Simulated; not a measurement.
# CaO: ab initio molecular dynamics

The task, for CaO: follow short trajectories in a supercell.

Computed with an electronic-structure code (DFT PBE, scalar-relativistic, plane waves, PAW, unless a step's input says otherwise).

## Step 1: The starting structure

The structure is hexagonal, space group P6_3/mmc (No. 194). The conventional cell has a = 3.992 Å, b = 3.992 Å, c = 4.785 Å, α = 90.00°, β = 90.00°, γ = 120.00°. Ca (site symmetry -6m2) has 5 O at 2.30 to 2.39 Å as nearest neighbours. Around O (site symmetry -6m2) lie 5 Ca at 2.30 to 2.39 Å.

Structure file:

```cif
data_structure
_symmetry_space_group_name_H-M 'P6_3/mmc'
_symmetry_Int_Tables_number 194
_cell_length_a 3.9920
_cell_length_b 3.9920
_cell_length_c 4.7848
_cell_angle_alpha 90.000
_cell_angle_beta 90.000
_cell_angle_gamma 120.000
_cell_volume 66.03
loop_
_atom_site_label
_atom_site_type_symbol
_atom_site_symmetry_multiplicity
_atom_site_Wyckoff_symbol
_atom_site_fract_x
_atom_site_fract_y
_atom_site_fract_z
_atom_site_occupancy
Ca1 Ca 2 d 0.33333 0.66667 0.75000 1
O1 O 2 c 0.33333 0.66667 0.25000 1
```

It goes back to a database entry, which need not be the stable form.

No relaxation comes first: the listed cell is the starting point.

## Step 2: Reference: the perfect supercell

input.yaml reads:

```yaml
crystal:
  lattice:
    - [1.9959879123, 3.4571524753, -4.78484001]
    - [1.9959879123, 3.4571524753, 4.78484001]
    - [5.9879637367, -3.4571524753, 0.0]
  atoms:
    - { symbol: Ca, position: [0.875, 0.625, 0.8333333333] }
    - { symbol: Ca, position: [0.125, 0.875, 0.3333333333] }
    - { symbol: Ca, position: [0.375, 0.125, 0.8333333333] }
    - { symbol: Ca, position: [0.625, 0.375, 0.3333333333] }
    - { symbol: Ca, position: [0.125, 0.375, 0.1666666667] }
    - { symbol: Ca, position: [0.375, 0.625, 0.6666666667] }
    - { symbol: Ca, position: [0.625, 0.875, 0.1666666667] }
    - { symbol: Ca, position: [0.875, 0.125, 0.6666666667] }
    - { symbol: O, position: [0.125, 0.375, 0.8333333333] }
    - { symbol: O, position: [0.375, 0.625, 0.3333333333] }
    - { symbol: O, position: [0.625, 0.875, 0.8333333333] }
    - { symbol: O, position: [0.875, 0.125, 0.3333333333] }
    - { symbol: O, position: [0.875, 0.625, 0.1666666667] }
    - { symbol: O, position: [0.125, 0.875, 0.6666666667] }
    - { symbol: O, position: [0.375, 0.125, 0.1666666667] }
    - { symbol: O, position: [0.625, 0.375, 0.6666666667] }
  symmetry: { detect: false }
basis:
  ecutwfc: 420
kpoints:
  mp_grid: { grid: [2, 2, 2], shift: [0.5, 0.5, 0.5] }
hamiltonian:
  xc: pbe
scf:
  occupations: { method: gaussian, width: 0.1 }
output:
  forces: true
  stress: true
  eigenvalues: true
```

Launch:

```console
> dft run input.yaml --threads 4 --pin off --max-ram 5120MiB --backend cpu --events-out ev --progress --plain --runs-dir out
```

What it wrote, shortened:

```text
Warning: RAYON_NUM_THREADS=4 ignored (pool sized by the plan → 4); use --threads N
[...]
Pseudopotentials: kind: paw
Pseudopotential: Ca, paw, valence charge 10, recommended cutoff 420 eV (normal), Ca.paw
Pseudopotential: O, paw, valence charge 6, recommended cutoff 420 eV (normal), O.paw
Functional definition: PBE
[...]
Crystal: 16 atoms, lattice volume = 264.140 Å³
Basis set: ecut = 420 eV, 5217 PW (Γ), exchange–correlation on 90×90×96 points (8 copies of the dense FFT grid, shifted against one another)
Bands: 80, of which v1, the nominal top of the filled ones, is band 64 counted from 1 (63 counted from 0)
Symmetry: 1 space group operations
k-points: 4 of 8 (time reversal used)
[...]
SCF iter   1: F=—  HF=-19100.737114 eV  |F-HF|=—  |Δ(HF+E_count)|=         —  Δρ=1.13e-3  dr2=2.30e-3  ethr=1.77e-3  ⟨swp⟩=15.5  Hψ=1806  notcnv=0
[...]
SCF iter   8: F=-19100.741031 eV  HF=-19100.741031 eV  |F-HF|=2.63e-9  |Δ(HF+E_count)|=   2.29e-8  Δρ=1.04e-6  dr2=1.93e-9  ethr=7.81e-11  ⟨swp⟩=9.0  Hψ=1049  notcnv=0
[...]
SCF converged after 8 iterations
Free energy (F): -19100.741031 eV
[...]
E sigma→0 (E₀):  -19100.741031 eV
Fermi energy:    7.795227 eV
[...]
--- Forces (eV/Å), atoms counted from 1 ---
  atom   1  Ca     0.00031945    -0.00018558     0.00000002
  atom   2  Ca     0.00032119    -0.00018573    -0.00000014
  atom   3  Ca     0.00032069    -0.00018524    -0.00000009
  atom   4  Ca     0.00032040    -0.00018639     0.00000042
  atom   5  Ca    -0.00032065     0.00018587    -0.00000052
  atom   6  Ca    -0.00032010     0.00018574    -0.00000042
  atom   7  Ca    -0.00032054     0.00018558     0.00000029
  atom   8  Ca    -0.00032026     0.00018567     0.00000081
[...]
--- Stress (GPa, compression-positive) ---
        0.869944       0.009605       0.000000
        0.009605       0.881033       0.000000
        0.000000       0.000000       1.220141
  P = ⅓ Tr σ = 0.9904 GPa (9.904 kbar)
--- Band table (eV) ---
[...]
```

It took 3.6 s on 4 threads of an x86-64 CPU, shared host; peak memory 0.69 GiB.

## Step 3: Dynamics at 1200 K

32 steps of 2 fs with no thermostat (constant energy), velocities drawn for 1200 K, at 1.04 times the reference volume.

Edit input.yaml of step 2 so:

```diff
@@ -2,5 +2,5 @@
   lattice:
-    - [1.9959879123, 3.4571524753, -4.78484001]
-    - [1.9959879123, 3.4571524753, 4.78484001]
-    - [5.9879637367, -3.4571524753, 0.0]
+    - [2.0222539232, 3.5026465408, -4.8478056519]
+    - [2.0222539232, 3.5026465408, 4.8478056519]
+    - [6.0667617696, -3.5026465408, 0.0]
   atoms:
@@ -22,3 +22,2 @@
     - { symbol: O, position: [0.625, 0.375, 0.6666666667] }
-  symmetry: { detect: false }
 basis:
@@ -30,3 +29,5 @@
 scf:
-  occupations: { method: gaussian, width: 0.1 }
+  occupations: { method: fermi_dirac, width: 0.1034 }
+  lower_state_search: "off"
+  convergence: { dr2_threshold: 1.0e-07 }
 output:
@@ -34,2 +35,8 @@
   stress: true
-  eigenvalues: true
+md:
+  timestep: 2.0
+  n_steps: 32
+  ensemble: nve
+  temperature: 1200.0
+  initial_velocities: maxwell_boltzmann
+  seed: 25475
```

Launch:

```console
> dft run input.yaml --threads 4 --pin off --max-ram 5120MiB --backend cpu --events-out ev --progress --plain --runs-dir out
```

What it wrote, shortened:

```text
Warning: md: disabling space-group detection — thermal motion breaks the input geometry's symmetry, so no spatial operation reduces the k-mesh or symmetrises the density; time reversal is kept, so that k and −k are solved as one point where they differ and the mesh holds both, and exact [...]
Warning: output.stress: scf.convergence.dr2_threshold = 1e-7 eV (the SCF's general default) is looser than the 1.6e-9 eV advised for a printed stress (1e-10 eV for each atom of the cell: 16). What an SCF threshold leaves in a stress goes as its square root, and in the free energy as the [...]
Warning: RAYON_NUM_THREADS=4 ignored (pool sized by the plan → 4); use --threads N
[...]
[... 4 set-up lines as earlier in the session ...]
[...]
Crystal: 16 atoms, lattice volume = 274.705 Å³
Basis set: ecut = 420 eV, 5375 PW (Γ), exchange–correlation on 90×90×96 points (8 copies of the dense FFT grid, shifted against one another)
[...]
md step    32: t =    64.00 fs  T =   637.4 K  F+E_penalty+E_count = -19099.60122135 eV  E_kin = 1.235916 eV  conserved = -19098.36530581 eV  P_inst = 0.1821 GPa  (7 SCF iters)
SCF converged after 7 iterations
Free energy (F): -19099.601221 eV
[...]
E sigma→0 (E₀):  -19099.601221 eV
Entropy (-TS):   -0.000000 eV (-0.000 meV/atom)
Fermi energy:    7.369114 eV
[...]
--- Forces (eV/Å), atoms counted from 1 ---
  atom   1  Ca     0.08261876     0.31419349     1.84857948
  atom   2  Ca    -0.09216141    -0.27228206     0.72117792
  atom   3  Ca    -0.11432772    -1.06780478    -0.60229833
  atom   4  Ca    -0.46946710     0.02911740    -0.18355708
  atom   5  Ca     0.08937613     0.29207614    -1.07833003
  atom   6  Ca    -0.37924528    -0.66026588     1.40116456
  atom   7  Ca    -0.46133096    -0.55312173    -0.47894341
  atom   8  Ca    -0.13378476    -0.11694330    -0.35623788
[...]
--- Stress (GPa, compression-positive) ---
       -1.316930       0.225358       0.089332
        0.225358      -0.748581       0.290661
        0.089332       0.290662       1.074065
  P = ⅓ Tr σ = -0.3305 GPa (-3.305 kbar)
--- MD trajectory: 32 steps, t = 0.0 → 64.0 fs ---
  final state: T = 637.4 K   F+E_penalty+E_count = -19099.60122135 eV   E_kin = 1.235916 eV
  conserved energy: peak-to-peak 6.004e-3 eV (3.752e-4 eV/atom) over 64.0 fs
```

It took 71 s on 4 threads of an x86-64 CPU, shared host; peak memory 0.75 GiB.

## Step 4: Along the run

Step by step (energy changes from step 0; pressure with its kinetic part):

| time (fs) | T (K) | potential (meV/atom) | conserved (meV/atom) | pressure (GPa) |
| --- | --- | --- | --- | --- |
| 0.0 | 1200 | 0.0 | 0.00 | -1.3 |
| 2.0 | 1186 | 1.7 | 0.01 | -1.3 |
| 4.0 | 1146 | 6.5 | 0.03 | -1.2 |
| 6.0 | 1082 | 14.3 | 0.06 | -1.1 |
| 8.0 | 999 | 24.5 | 0.09 | -0.9 |
| 10.0 | 900 | 36.5 | 0.14 | -0.8 |
| 12.0 | 791 | 49.7 | 0.18 | -0.6 |
| 14.0 | 679 | 63.4 | 0.23 | -0.4 |
| 16.0 | 570 | 76.6 | 0.28 | -0.2 |
| 18.0 | 470 | 88.8 | 0.32 | 0.0 |
| 20.0 | 383 | 99.3 | 0.35 | 0.2 |
| 22.0 | 316 | 107.5 | 0.37 | 0.3 |
| 24.0 | 269 | 113.2 | 0.38 | 0.4 |
| 26.0 | 244 | 116.3 | 0.37 | 0.4 |
| 28.0 | 240 | 116.7 | 0.35 | 0.4 |
| 30.0 | 254 | 114.9 | 0.32 | 0.4 |
| 32.0 | 284 | 111.3 | 0.29 | 0.3 |
| 34.0 | 325 | 106.3 | 0.25 | 0.2 |
| 36.0 | 371 | 100.7 | 0.22 | 0.1 |
| 38.0 | 419 | 94.9 | 0.18 | 0.0 |
| 40.0 | 464 | 89.4 | 0.16 | -0.1 |
| 42.0 | 502 | 84.7 | 0.14 | -0.1 |
| 44.0 | 534 | 80.9 | 0.14 | -0.1 |
| 46.0 | 556 | 78.2 | 0.14 | -0.1 |
| 48.0 | 570 | 76.4 | 0.15 | -0.1 |
| 50.0 | 579 | 75.4 | 0.17 | -0.1 |
| 52.0 | 583 | 74.9 | 0.19 | 0.0 |
| 54.0 | 587 | 74.5 | 0.21 | 0.1 |
| 56.0 | 592 | 74.0 | 0.22 | 0.1 |
| 58.0 | 599 | 73.0 | 0.22 | 0.2 |
| 60.0 | 610 | 71.7 | 0.22 | 0.2 |
| 62.0 | 623 | 70.1 | 0.21 | 0.2 |
| 64.0 | 637 | 68.4 | 0.19 | 0.2 |

Positions and forces at chosen times:

```xyz
16
Lattice="2.022 3.503 -4.848 2.022 3.503 4.848 6.067 -3.503 0.000" Properties=species:S:1:pos:R:3:forces:R:3 pbc="T T T" time_fs=42.0 T_K=502
Ca    8.051    2.496   -1.302    0.429   -1.086   -0.707
Ca    4.099    2.225    3.625   -0.640    0.679   -0.722
Ca    6.040   -1.180   -0.946    0.409    0.398   -1.337
Ca    4.007    2.185   -1.128    0.255    0.772    0.264
Ca    1.936    0.986    1.325    0.784    0.882   -0.024
Ca    6.217    1.308    1.044   -0.803   -0.230    0.852
Ca    3.989    4.884    1.322    0.002   -1.523   -0.813
Ca    6.034    1.131   -3.802   -0.005    0.310    1.563
O     6.047   -1.259    1.258   -0.071    0.215   -0.294
O     4.088    2.374    1.156   -0.105   -0.225    0.369
O     8.094    2.433    0.930    0.317    0.147    0.699
O     4.061    2.253   -3.577   -0.091   -0.026   -0.174
O     4.194    4.611   -1.173   -0.635   -0.047   -0.231
O     6.113    1.227    3.406    0.191    0.185    0.902
O     1.887    1.143   -1.091    0.367   -0.148   -0.369
O     6.144    1.166   -1.255   -0.407   -0.302    0.021
16
Lattice="2.022 3.503 -4.848 2.022 3.503 4.848 6.067 -3.503 0.000" Properties=species:S:1:pos:R:3:forces:R:3 pbc="T T T" time_fs=64.0 T_K=637
Ca    8.093    2.401   -1.455    0.083    0.314    1.849
Ca    4.076    2.295    3.529   -0.092   -0.272    0.721
Ca    6.097   -1.095   -1.026   -0.114   -1.068   -0.602
Ca    4.028    2.221   -1.065   -0.469    0.029   -0.184
Ca    2.015    0.999    1.377    0.089    0.292   -1.078
Ca    6.189    1.358    1.066   -0.379   -0.660    1.401
Ca    4.008    4.765    1.273   -0.461   -0.553   -0.479
Ca    6.018    1.175   -3.625   -0.134   -0.117   -0.356
O     6.040   -1.122    1.265    0.109   -0.321   -1.070
O     4.105    2.265    1.315   -0.666    0.317   -0.979
O     8.036    2.450    0.996    1.080    0.306    0.456
O     3.970    2.259   -3.649    0.354   -0.093    0.276
O     3.910    4.516   -1.256    0.414    0.170    0.384
O     6.113    1.279    3.462    0.265   -0.153    0.724
O     2.011    1.011   -1.171   -0.053    0.966   -0.042
O     6.063    1.080   -1.145   -0.024    0.841   -1.022
```

Pair distribution functions g(r) over the second half, up to half the cell's height:

| r (Å) | Ca-O | Ca-Ca | O-O |
| --- | --- | --- | --- |
| 1.95 | 0.0 | 0.0 | 0.0 |
| 2.05 | 0.1 | 0.0 | 0.0 |
| 2.15 | 1.7 | 0.0 | 0.0 |
| 2.25 | 7.1 | 0.0 | 0.0 |
| 2.35 | 7.4 | 0.0 | 0.0 |
| 2.45 | 4.0 | 0.0 | 0.0 |
| 2.55 | 3.5 | 0.0 | 0.0 |
| 2.65 | 0.3 | 0.0 | 0.0 |
| 2.75 | 0.0 | 0.0 | 0.0 |
| 2.85 | 0.1 | 0.0 | 0.0 |
| 2.95 | 0.3 | 0.0 | 0.0 |
| 3.05 | 0.0 | 0.4 | 0.2 |

## Step 5: Outcome

| quantity | value |
| --- | --- |
| mean temperature, second half (1200 K run) | 520 K, spread 106 K |
| mean pressure, second half (1200 K run) | 0.1 GPa |
| mean potential energy above the perfect cell (1200 K run) | 86 meV/atom |
| mean square move, first to last frame (1200 K run) | Ca 0.04, O 0.03 Å² |
| largest change of the conserved energy (1200 K run) | 0.38 meV/atom |

What this shows: Over the second half of the 1200 K run the temperature averages 520 K, with a standard deviation of 106 K; without a thermostat part of the starting kinetic energy has gone into potential energy. The conserved energy moves by 0.38 meV/atom, 0.2 % of the thermal kinetic energy, which is small. Among the stored frames no atom gets farther than 0.3 Å from its first place, against a shortest distance of 2.34 Å, so within this short run the atoms stay near their sites. Runs this short are not equilibrated, so the means are rough.
